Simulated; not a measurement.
# LaSe5: what a guessed cell relaxes into, part 3 of 4

Aim: relax a trial structure of LaSe5 and see where it ends.

DFT PBE, scalar-relativistic, plane waves, PAW.

## (5) Full relaxation

The end of the coarse run is made exact in the group found at a tolerance of 0.06 Å and reduced to its primitive cell.

File input.yaml:

```yaml
crystal:
  lattice:
    - [5.6203963523, 0.0, 0.0]
    - [-2.8101981762, 4.8674060205, 0.0]
    - [0.0, 0.0, 5.3303013621]
  atoms:
    - { symbol: La, position: [0.0, 0.0, 0.0] }
    - { symbol: Se, position: [0.0, 0.5, 0.5] }
    - { symbol: Se, position: [0.5, 0.5, 0.5] }
    - { symbol: Se, position: [0.3333333333, 0.6666666667, 0.0] }
    - { symbol: Se, position: [0.5, 0.0, 0.5] }
    - { symbol: Se, position: [0.6666666667, 0.3333333333, 0.0] }
basis:
  ecutwfc: 420
kpoints:
  mp_grid: { grid: [12, 12, 8] }
hamiltonian:
  xc: pbe
scf:
  occupations: { method: gaussian, width: 0.1 }
output:
  forces: true
  stress: true
  eigenvalues: true
  write_density: true
  write_potential: true
  elf: true
  volumetric_format: npy
relax:
  adjacent_minimum: "off"
  f_tol: 0.01
  max_steps: 80
  cell: { stress_tol: 0.05 }
```

Launch:

```sh
$ dft run input.yaml --threads 1 --pin off --max-ram 2048MiB --backend cpu --events-out ev --progress --plain --runs-dir out
```

The program printed:

```text
Warning: RAYON_NUM_THREADS=1 ignored (pool sized by the plan → 1); use --threads N
Engine: dft, aarch64-unknown-linux-gnu
Pseudopotentials: kind: paw
Pseudopotential: La, paw, valence charge 11, recommended cutoff 420 eV (normal), La.paw
Pseudopotential: Se, paw, valence charge 16, recommended cutoff 420 eV (normal), Se.paw
Functional definition: PBE
  parameter kappa = 0.804
  parameter beta = 0.06672455060314922
  exchange = pbe_x(kappa = kappa, mu = beta*pi^2/3)
  correlation = pbe_c(beta = beta)
Crystal: 6 atoms, lattice volume = 145.820 Å³
Basis set: ecut = 420 eV, 2837 PW (Γ), exchange–correlation on 80×80×72 points (8 copies of the dense FFT grid, shifted against one another)
Bands: 55, of which v1, the nominal top of the filled ones, is band 46 counted from 1 (45 counted from 0)
Symmetry: 24 space group operations
Space group: P6/mmm (ITA 191), of the structure as read, at distance tolerance 5.3e-5 Å
k-points: 95 of 1152
Non-local potential: La, projectors of the file, l = 0: 3, l = 1: 2, l = 2: 2, l = 3: 3
Non-local potential: Se, projectors of the file, l = 0: 2, l = 1: 2, l = 2: 3, l = 3: 1
PAW form: soft (Blöchl's): semilocal exchange-correlation on the pseudo side does not see the compensation charge
PAW one-centre angular grid: La, 590 points (default); XC on 64 Gauss nodes
PAW one-centre angular grid: Se, 590 points (default); XC on 64 Gauss nodes
Initial density: superposition of atomic densities (neutral atoms: chi_scale 0, normalization atom), corrected by the library's trained network
Initial wavefunctions: pseudopotential atomic-orbital guess
Functional: x = pbe(κ = 0.804, μ = 0.2195149727645171), c = pbe(β = 0.06672455060314922)
SCF iter   1: F=—  HF=-33596.942679 eV  |F-HF|=—  |Δ(HF+E_count)|=         —  Δρ=2.82e-3  dr2=2.88e-2  ethr=1.77e-3  ⟨swp⟩=5.0  Hψ=16110  notcnv=0
preconditioner: auto → LDOS  [metal: Δε(μ)=0.003 eV  Ē_g=9.003 eV  σ=0.100 eV  W_gap=0.02  n_scr=28 (ndim 8)  ℏωp=19.2 eV  f_vac=0.021  D(μ)=4.88/eV (n_scr^D=28)  β→1.0]
SCF iter   2: F=—  HF=-33596.939809 eV  |F-HF|=—  |Δ(HF+E_count)|=   2.87e-3  Δρ=1.08e-3  dr2=3.22e-3  ethr=3.16e-5  ⟨swp⟩=2.0  Hψ=7843  notcnv=0  defer=2
SCF iter   3: F=—  HF=-33596.939482 eV  |F-HF|=—  |Δ(HF+E_count)|=   3.26e-4  Δρ=3.31e-4  dr2=4.82e-4  ethr=3.54e-6  ⟨swp⟩=2.5  Hψ=8414  notcnv=0  defer=2
SCF iter   4: F=—  HF=-33596.939350 eV  |F-HF|=—  |Δ(HF+E_count)|=   1.32e-4  Δρ=1.08e-4  dr2=4.29e-5  ethr=5.30e-7  ⟨swp⟩=2.0  Hψ=9337  notcnv=0  defer=2
SCF iter   5: F=—  HF=-33596.939271 eV  |F-HF|=—  |Δ(HF+E_count)|=   7.96e-5  Δρ=3.35e-5  dr2=1.73e-6  ethr=4.71e-8  ⟨swp⟩=2.0  Hψ=9441  notcnv=0  defer=2
SCF iter   6: F=—  HF=-33596.939271 eV  |F-HF|=—  |Δ(HF+E_count)|=   1.43e-7  Δρ=7.06e-6  dr2=1.11e-7  ethr=1.90e-9  ⟨swp⟩=2.0  Hψ=9370  notcnv=0  defer=2
SCF iter   7: F=-33596.939271 eV  HF=-33596.939271 eV  |F-HF|=1.33e-9  |Δ(HF+E_count)|=   5.20e-8  Δρ=1.19e-6  dr2=2.54e-9  ethr=1.10e-10  ⟨swp⟩=10.2  Hψ=34115  notcnv=0
SCF 1 converged in 7 iterations: F = -33596.939271 eV  dr2 = 2.54e-9
relax step   1: F+E_penalty+E_count = -33596.93927090 eV  Δ(F+E_penalty+E_count) = +0.000e0 eV  max|allowed force component| = 7.710e-18 eV/Å  Δτ_max = 0.0000 Å  P = +0.123 GPa  Ω = 145.820 Å³  (7 SCF iters, dr2 threshold 1.00e-7 eV, accepted)
Crystal: 6 atoms, lattice volume = 146.410 Å³
Basis set: ecut = 420 eV, 2875 PW (Γ), exchange–correlation on 80×80×72 points (8 copies of the dense FFT grid, shifted against one another)
Initial density: handed on by an earlier stage of this run
Initial wavefunctions: those handed on with the density
iter 1 solved again at ethr=6.13e-6 eV; its pass at ethr=3.10e-3 eV (dr2=5.58e-3 eV) is discarded
SCF iter   1: F=—  HF=-33596.966126 eV  |F-HF|=—  |Δ(HF+E_count)|=         —  Δρ=1.74e-3  dr2=5.51e-3  ethr=6.13e-6  ⟨swp⟩=2.0  Hψ=26674  notcnv=0
preconditioner: auto → LDOS  [metal: Δε(μ)=0.001 eV  Ē_g=9.010 eV  σ=0.100 eV  W_gap=0.00  n_scr=28 (ndim 8)  ℏωp=19.2 eV  f_vac=0.029  D(μ)=5.35/eV (n_scr^D=40)  β→1.0]
SCF iter   2: F=—  HF=-33596.964702 eV  |F-HF|=—  |Δ(HF+E_count)|=   1.42e-3  Δρ=7.19e-4  dr2=5.11e-4  ethr=6.06e-6  ⟨swp⟩=2.0  Hψ=7192  notcnv=0
SCF iter   3: F=—  HF=-33596.964636 eV  |F-HF|=—  |Δ(HF+E_count)|=   6.57e-5  Δρ=9.58e-5  dr2=3.23e-5  ethr=5.61e-7  ⟨swp⟩=2.0  Hψ=7183  notcnv=0
SCF iter   4: F=—  HF=-33596.964641 eV  |F-HF|=—  |Δ(HF+E_count)|=   4.72e-6  Δρ=3.51e-5  dr2=5.93e-6  ethr=3.55e-8  ⟨swp⟩=2.0  Hψ=8136  notcnv=0
SCF iter   5: F=-33596.964638 eV  HF=-33596.964639 eV  |F-HF|=4.79e-7  |Δ(HF+E_count)|=   1.95e-6  Δρ=1.09e-5  dr2=5.31e-7  ethr=6.59e-10  ⟨swp⟩=7.6  Hψ=38817  notcnv=0
SCF 2 converged in 5 iterations: F = -33596.964638 eV  dr2 = 5.31e-7
relax step   2: F+E_penalty+E_count = -33596.96463810 eV  Δ(F+E_penalty+E_count) = -2.537e-2 eV  max|allowed force component| = 9.252e-18 eV/Å  Δτ_max = 0.0000 Å  P = +0.310 GPa  Ω = 146.410 Å³  energy of the carried Pulay correction = -3.047e-5 eV  (5 SCF iters, dr2 threshold 6.00e-7 eV, accepted)
Crystal: 6 atoms, lattice volume = 149.204 Å³
Basis set: ecut = 420 eV, 2935 PW (Γ), exchange–correlation on 80×80×72 points (8 copies of the dense FFT grid, shifted against one another)
iter 1 solved again at ethr=1.39e-5 eV; its pass at ethr=3.10e-3 eV (dr2=1.26e-2 eV) is discarded
SCF iter   1: F=—  HF=-33596.975637 eV  |F-HF|=—  |Δ(HF+E_count)|=         —  Δρ=1.92e-3  dr2=1.23e-2  ethr=1.39e-5  ⟨swp⟩=2.0  Hψ=26529  notcnv=0
preconditioner: auto → LDOS  [metal: Δε(μ)=0.004 eV  Ē_g=9.010 eV  σ=0.100 eV  W_gap=0.03  n_scr=28 (ndim 8)  ℏωp=19.0 eV  f_vac=0.030  D(μ)=6.45/eV (n_scr^D=58)  β→1.0]
SCF iter   2: F=—  HF=-33596.973113 eV  |F-HF|=—  |Δ(HF+E_count)|=   2.52e-3  Δρ=6.13e-4  dr2=1.25e-3  ethr=1.35e-5  ⟨swp⟩=2.1  Hψ=7000  notcnv=0  defer=2
SCF iter   3: F=—  HF=-33596.972995 eV  |F-HF|=—  |Δ(HF+E_count)|=   1.18e-4  Δρ=2.34e-4  dr2=9.05e-5  ethr=1.38e-6  ⟨swp⟩=2.0  Hψ=6707  notcnv=0  defer=2
SCF iter   4: F=—  HF=-33596.973046 eV  |F-HF|=—  |Δ(HF+E_count)|=   5.13e-5  Δρ=6.73e-5  dr2=2.56e-5  ethr=9.94e-8  ⟨swp⟩=2.0  Hψ=9326  notcnv=0  defer=2
SCF iter   5: F=—  HF=-33596.973042 eV  |F-HF|=—  |Δ(HF+E_count)|=   4.37e-6  Δρ=1.83e-5  dr2=1.14e-6  ethr=2.81e-8  ⟨swp⟩=2.0  Hψ=9555  notcnv=0  defer=2
SCF iter   6: F=-33596.973041 eV  HF=-33596.973041 eV  |F-HF|=2.86e-9  |Δ(HF+E_count)|=   9.72e-7  Δρ=6.49e-6  dr2=6.59e-8  ethr=6.59e-10  ⟨swp⟩=10.8  Hψ=48603  notcnv=0
SCF 3 converged in 6 iterations: F = -33596.973041 eV  dr2 = 6.59e-8
relax step   3: F+E_penalty+E_count = -33596.97304093 eV  Δ(F+E_penalty+E_count) = -8.403e-3 eV  max|allowed force component| = 3.855e-18 eV/Å  Δτ_max = 0.0000 Å  P = -0.384 GPa  Ω = 149.204 Å³  energy of the carried Pulay correction = -1.787e-4 eV  (6 SCF iters, dr2 threshold 6.00e-7 eV, accepted)
[... from here on, the SCF cycles and remarks between the steps are left out ...]
relax step   4: F+E_penalty+E_count = -33596.98497340 eV  Δ(F+E_penalty+E_count) = -1.193e-2 eV  max|allowed force component| = 4.626e-18 eV/Å  Δτ_max = 0.0000 Å  P = +0.214 GPa  Ω = 149.353 Å³  energy of the carried Pulay correction = -1.849e-4 eV  (5 SCF iters, dr2 threshold 6.00e-7 eV, accepted)
relax step   5: F+E_penalty+E_count = -33597.01272164 eV  Δ(F+E_penalty+E_count) = -2.775e-2 eV  max|allowed force component| = 3.469e-18 eV/Å  Δτ_max = 0.0000 Å  P = +0.560 GPa  Ω = 151.921 Å³  energy of the carried Pulay correction = -3.160e-4 eV  (6 SCF iters, dr2 threshold 6.00e-7 eV, accepted)
relax step   6: F+E_penalty+E_count = -33597.00892410 eV  Δ(F+E_penalty+E_count) = +3.798e-3 eV  max|allowed force component| = 2.313e-18 eV/Å  Δτ_max = 0.0000 Å  P = +0.864 GPa  Ω = 154.964 Å³  energy of the carried Pulay correction = -4.691e-4 eV  (8 SCF iters, dr2 threshold 6.00e-7 eV, rejected (line search))
relax step   7: F+E_penalty+E_count = -33597.02345101 eV  Δ(F+E_penalty+E_count) = -1.073e-2 eV  max|allowed force component| = 4.626e-18 eV/Å  Δτ_max = 0.0000 Å  P = +0.042 GPa  Ω = 154.716 Å³  energy of the carried Pulay correction = -4.586e-4 eV  (9 SCF iters, accepted)
relax step   8: F+E_penalty+E_count = -33597.02355020 eV  Δ(F+E_penalty+E_count) = -9.920e-5 eV  max|allowed force component| = 2.313e-18 eV/Å  Δτ_max = 0.0000 Å  P = +0.007 GPa  Ω = 155.088 Å³  energy of the carried Pulay correction = -4.773e-4 eV  (5 SCF iters, dr2 threshold 3.24e-8 eV, accepted)
relax step   9: F+E_penalty+E_count = -33597.02625813 eV  Δ(F+E_penalty+E_count) = -2.708e-3 eV  max|allowed force component| = 3.469e-18 eV/Å  Δτ_max = 0.0000 Å  P = +0.048 GPa  Ω = 155.088 Å³  stress off target by 7.81e-2 GPa  SCF on the basis re-selected at this cell (its energy is not comparable with the rows above)  (7 SCF iters)
relax step  10: F+E_penalty+E_count = -33597.02631360 eV  Δ(F+E_penalty+E_count) = -5.547e-5 eV  max|allowed force component| = 6.361e-18 eV/Å  Δτ_max = 0.0000 Å  P = +0.007 GPa  Ω = 155.359 Å³  energy of the carried Pulay correction = -1.389e-5 eV  (6 SCF iters, dr2 threshold 1.53e-8 eV, accepted)
iter 1 solved again at ethr=3.04e-8 eV; its pass at ethr=3.10e-3 eV (dr2=2.76e-5 eV) is discarded
SCF iter   1: F=—  HF=-33597.024921 eV  |F-HF|=—  |Δ(HF+E_count)|=         —  Δρ=2.18e-4  dr2=1.62e-6  ethr=3.04e-8  ⟨swp⟩=3.2  Hψ=30493  notcnv=0
preconditioner: auto → LDOS  [metal: Δε(μ)=0.004 eV  Ē_g=8.983 eV  σ=0.100 eV  W_gap=0.02  n_scr=40 (ndim 8)  ℏωp=18.6 eV  f_vac=0.041  D(μ)=5.80/eV (n_scr^D=52)  β→1.0]
SCF iter   2: F=—  HF=-33597.026325 eV  |F-HF|=—  |Δ(HF+E_count)|=   1.40e-3  Δρ=5.13e-6  dr2=1.15e-7  ethr=1.78e-9  ⟨swp⟩=2.3  Hψ=7244  notcnv=0
SCF iter   3: F=—  HF=-33597.026325 eV  |F-HF|=—  |Δ(HF+E_count)|=   7.36e-8  Δρ=1.97e-6  dr2=5.13e-9  ethr=1.26e-10  ⟨swp⟩=2.0  Hψ=7422  notcnv=0
SCF iter   4: F=—  HF=-33597.026325 eV  |F-HF|=—  |Δ(HF+E_count)|=   9.36e-9  Δρ=5.46e-7  dr2=1.15e-9  ethr=5.64e-12  ⟨swp⟩=2.0  Hψ=9578  notcnv=0
SCF iter   5: F=-33597.026325 eV  HF=-33597.026325 eV  |F-HF|=6.55e-11  |Δ(HF+E_count)|=  1.38e-10  Δρ=1.24e-7  dr2=3.70e-11  ethr=1.00e-12  ⟨swp⟩=4.9  Hψ=29582  notcnv=0
SCF 11 converged in 5 iterations: F = -33597.026325 eV  dr2 = 3.70e-11
relax step  11: F+E_penalty+E_count = -33597.02632540 eV  Δ(F+E_penalty+E_count) = -1.179e-5 eV  max|allowed force component| = 9.252e-18 eV/Å  Δτ_max = 0.0000 Å  P = +0.007 GPa  Ω = 155.359 Å³  stress off target by 1.02e-2 GPa  SCF on the basis re-selected at this cell (its energy is not comparable with the rows above)  (5 SCF iters)
basis re-selected at this cell: Δ(F+E_penalty+E_count) = -1.179e-5 eV, ΔP = -0.000 GPa vs the last step (what re-selecting the basis moved, of the pressure what is left beyond the Pulay correction that the steps carried, after the strain that the cell walked since its last selection, with what the two solves' SCF thresholds leave and, on support functions, any second-order correction that the steps lacked; it is no measure of the basis error at this ecutwfc). This SCF's stress stands 1.02e-2 GPa from its target on what of the cell is left free (relax.cell.stress_tol is 5.00e-2 GPa) and its largest allowed force component is 9.25e-18 eV/Å (relax.f_tol is 1.00e-2 eV/Å): within both
SCF converged after 5 iterations
Free energy (F): -33597.026325 eV
Harris-Foulkes:  -33597.026325 eV  (|F-HF|=6.55e-11)
Internal energy: -33596.997340 eV  (E = F + TS)
E sigma→0 (E₀):  -33597.011833 eV
Entropy (-TS):   -0.028985 eV (-4.831 meV/atom)
Fermi energy:    9.240643 eV
--- Per-component energies (eV) ---
  E_band       = -1895.423817
  E_kinetic    = 776.365570
  E_local      = -12762.770479  (includes V_loc(G=0)·N_el)
  E_nonlocal   = -2875.950251
  E_hartree    = 6288.939802
  E_xc         = -657.087443
  E_vxc        = -634.113251  (∫ρ·V_xc dr)
  E_paw        = -14977.254497  (= ΣΔE_a)
  E_vpaw       = 1023.167955  (= ΣTr[D̂ρ^β])
  E_aug_tail   = -0.002920  (compensation charges beyond the density's cutoff)
  E_ewald      = -9389.237122
  E_smearing   = -0.028985  (= −TS)
  E_closure    = 0.000000  (closes the sum)
  Σ components = -33597.026325   (vs F -33597.026325, Δ=0.00e0)
--- Forces (eV/Å), atoms counted from 1 ---
  atom   1  La    -0.00000000     0.00000000     0.00000000
  atom   2  Se    -0.00000000     0.00000000     0.00000000
  atom   3  Se     0.00000000     0.00000000     0.00000000
  atom   4  Se     0.00000000     0.00000000     0.00000000
  atom   5  Se     0.00000000    -0.00000000     0.00000000
  atom   6  Se     0.00000000    -0.00000000    -0.00000000
  max |Σ_I F_I| component: 5.78e-19 eV/Å
--- Stress (GPa, compression-positive) ---
        0.010170      -0.000000      -0.000000
        0.000000       0.010170      -0.000000
       -0.000000      -0.000000       0.000654
  P = ⅓ Tr σ = 0.0070 GPa (0.070 kbar)
--- Band table (eV; the first three rows and the last of 95) ---
  k-point 0: bands = ["-39.0666", "-39.0542", "-39.0542", "-39.0328", "-39.0328", "-39.0117", "-38.9391", "-38.9272", "-38.9272", "-38.8605", "-38.8605", "-38.8558", "-38.8460", "-38.8345", "-38.8345", "-37.9389", "-37.9360", "-37.9052", "-37.9052", "-37.9040", "-37.9040", "-37.8111", "-37.8111", "-37.8085", "-37.8085", "-23.4994", "-7.3601", "-7.1136", "-7.1136", "-6.0869", "-3.4794", "-2.2442", "-2.2442", "-1.9002", "2.2865", "3.9169", "4.7347", "4.7347", "5.4676", "5.4676", "8.2213", "8.2639", "8.2639", "9.3829", "9.3829", "9.7301", "10.4209", "11.1526", "11.1526", "11.3290", "11.3290", "11.3637", "11.3684", "11.3684", "11.3839"]
  k-point 1: bands = ["-39.0666", "-39.0542", "-39.0542", "-39.0328", "-39.0328", "-39.0117", "-38.9391", "-38.9272", "-38.9272", "-38.8605", "-38.8605", "-38.8558", "-38.8460", "-38.8345", "-38.8345", "-37.9389", "-37.9360", "-37.9052", "-37.9052", "-37.9040", "-37.9040", "-37.8111", "-37.8111", "-37.8085", "-37.8085", "-23.4994", "-7.3654", "-7.1135", "-7.1135", "-6.0671", "-3.5170", "-2.2422", "-2.2422", "-1.8939", "2.2510", "4.0676", "4.7284", "4.7284", "5.3989", "5.3989", "8.3346", "8.4034", "8.4034", "9.3134", "9.3552", "9.3552", "10.5912", "11.1964", "11.1964", "11.3190", "11.3190", "11.3646", "11.3867", "11.4213", "11.4213"]
  k-point 2: bands = ["-39.0666", "-39.0542", "-39.0542", "-39.0328", "-39.0328", "-39.0117", "-38.9391", "-38.9272", "-38.9272", "-38.8605", "-38.8605", "-38.8558", "-38.8460", "-38.8345", "-38.8345", "-37.9389", "-37.9360", "-37.9052", "-37.9052", "-37.9040", "-37.9040", "-37.8111", "-37.8111", "-37.8085", "-37.8085", "-23.4994", "-7.3779", "-7.1132", "-7.1132", "-6.0181", "-3.6077", "-2.2374", "-2.2374", "-1.8784", "2.1676", "4.4925", "4.7134", "4.7134", "5.2508", "5.2508", "8.4449", "8.6235", "8.7367", "8.7367", "9.2965", "9.2965", "10.9097", "11.2400", "11.2400", "11.2892", "11.2892", "11.3934", "11.4040", "11.4725", "11.6099"]
  k-point 94: bands = ["-39.0532", "-39.0532", "-39.0483", "-39.0381", "-39.0292", "-39.0292", "-38.9331", "-38.9331", "-38.9270", "-38.8607", "-38.8582", "-38.8582", "-38.8405", "-38.8405", "-38.8351", "-37.9375", "-37.9375", "-37.9053", "-37.9046", "-37.9046", "-37.9039", "-37.8126", "-37.8098", "-37.8098", "-37.8070", "-23.4968", "-7.3604", "-7.2480", "-7.2480", "-4.6674", "-4.6674", "-2.6666", "-2.6666", "-2.4990", "4.8219", "5.3572", "5.3572", "5.8796", "6.5174", "6.5174", "7.5733", "7.5733", "8.0642", "8.0642", "8.7769", "9.4076", "9.4076", "9.6751", "10.3956", "11.1619", "11.3004", "11.3027", "11.3027", "11.3306", "11.3306"]
--- Relaxed structure (9 steps of the walk, 8 accepted, 2 SCFs on fresh bases) ---
  F+E_penalty+E_count = -33597.02632540 eV   max|allowed force component| = 9.252e-18 eV/Å   (the final SCF, on the basis selected at the relaxed cell)
  cell:  # Å, volume = 155.3588 Å³
    - [5.433560983649009, 2.7907865987379582e-11, -7.060757644778974e-33]
    - [-2.7167804918486733, 4.705601844838051, 3.233544089880008e-33]
    - [-9.166805428870517e-33, 2.600512178402984e-34, 6.076257805849205]
  atoms:
    - { symbol: La, position: [4.833631457116726e-35, 7.704060864344548e-35, 5.6945891584526346e-36] }
    - { symbol: Se, position: [8.297196640796237e-34, 0.5, 0.5] }
    - { symbol: Se, position: [0.5, 0.5000000000000001, 0.5] }
    - { symbol: Se, position: [0.3333333333333333, 0.6666666666666667, 3.6245422905262735e-36] }
    - { symbol: Se, position: [0.5, -4.03896811105247e-28, 0.5] }
    - { symbol: Se, position: [0.6666666666666667, 0.3333333333333333, 2.0184917233936873e-35] }
```

It took 10 min on 1 thread of Arm Neoverse V1, shared host; peak memory 0.82 GiB.

Step by step:

```csv
step,E - E(step 1) (eV/cell),largest force component (eV/Å),pressure (GPa),volume (Å³)
1,0.0000,0.0000,0.12,145.82
2,-0.0254,0.0000,0.31,146.41
3,-0.0338,0.0000,-0.38,149.20
4,-0.0457,0.0000,0.21,149.35
5,-0.0735,0.0000,0.56,151.92
6,-0.0697,0.0000,0.86,154.96
7,-0.0842,0.0000,0.04,154.72
8,-0.0843,0.0000,0.01,155.09
9,-0.0870,0.0000,0.05,155.09
10,-0.0870,0.0000,0.01,155.36
11,-0.0871,0.0000,0.01,155.36
```

Step 1 is the start. Steps 9, 11 each repeat the geometry before them on a plane-wave basis chosen anew, so the energy can jump there without any move. Step 6 was tried and not accepted.

|  | before | after | change |
| --- | --- | --- | --- |
| a (Å) | 5.620 | 5.434 | -3.3 % |
| b (Å) | 5.620 | 5.434 | -3.3 % |
| c (Å) | 5.330 | 6.076 | +14.0 % |
| volume (Å³/atom) | 24.30 | 25.89 | +6.5 % |
| shortest distance (Å) | 2.810 | 2.717 | -3.3 % |
| space group (0.01 Å) | P6/mmm | P6/mmm | same |

Forces and stress were held to the start's 24 operations: a distortion of lower symmetry was not tested.

Density in a lattice plane of the grid's cell (edges 5.43 and 5.43 Å, at 0.000 of the third edge), which holds La and Se.

Ten even steps from ' ' (0.13 e/Å³) to '@' (37.20 e/Å³):
```
                                                
                                                
                                                
                                                
                ::::::                          
            ..==%%##--                          
            ::##@@++..                          
            ::====..                            
            ....                                
                                                
                                  ....          
                              ..====::          
                            ..++@@##::          
                            --##%%==..          
                            ::::::              
                                                
                                                
                                                
                                                
                                                
```
Columns run along the first of these edges and rows up along the second, over one cell in 24 and 20 even steps from the bottom left corner. Atoms in the plane (fractional): La at (0.00, 0.00), Se at (0.33, 0.67), Se at (0.67, 0.33).

ELF in the same plane.

Values, 12 rows by 12 columns:
```
0.45 0.83 0.46 0.24 0.50 0.55 0.55 0.50 0.22 0.45 0.84 0.49
0.80 0.46 0.34 0.77 0.80 0.78 0.81 0.77 0.31 0.45 0.81 0.84
0.19 0.24 0.77 0.84 0.57 0.57 0.84 0.77 0.24 0.18 0.45 0.45
0.14 0.50 0.80 0.57 0.14 0.55 0.81 0.51 0.15 0.24 0.31 0.22
0.17 0.55 0.78 0.57 0.55 0.76 0.55 0.21 0.51 0.77 0.77 0.50
0.17 0.55 0.81 0.84 0.81 0.55 0.17 0.55 0.81 0.84 0.81 0.55
0.17 0.50 0.77 0.77 0.51 0.21 0.55 0.76 0.55 0.57 0.78 0.55
0.14 0.22 0.31 0.24 0.15 0.51 0.81 0.55 0.14 0.57 0.80 0.50
0.19 0.45 0.45 0.18 0.24 0.77 0.84 0.57 0.57 0.84 0.77 0.24
0.80 0.84 0.81 0.45 0.31 0.77 0.81 0.78 0.80 0.77 0.34 0.46
0.45 0.49 0.84 0.45 0.22 0.50 0.55 0.55 0.50 0.24 0.46 0.83
0.03 0.45 0.80 0.19 0.14 0.17 0.17 0.17 0.14 0.19 0.80 0.45
```
Columns run along the first of these edges and rows up along the second, over one cell in 12 and 12 even steps from the bottom left corner. Atoms in the plane (fractional): La at (0.00, 0.00), Se at (0.33, 0.67), Se at (0.67, 0.33).

Both are smooth fields of the valence electrons: close to the nuclei they are not physical.

Outside the cores ELF peaks at 0.86 beside Se, off the lines to its neighbours, 0.9 Å from Se; 0.84 in the shell around Se, 1.0 Å from Se.

(Part 3 of 4 ends here.)
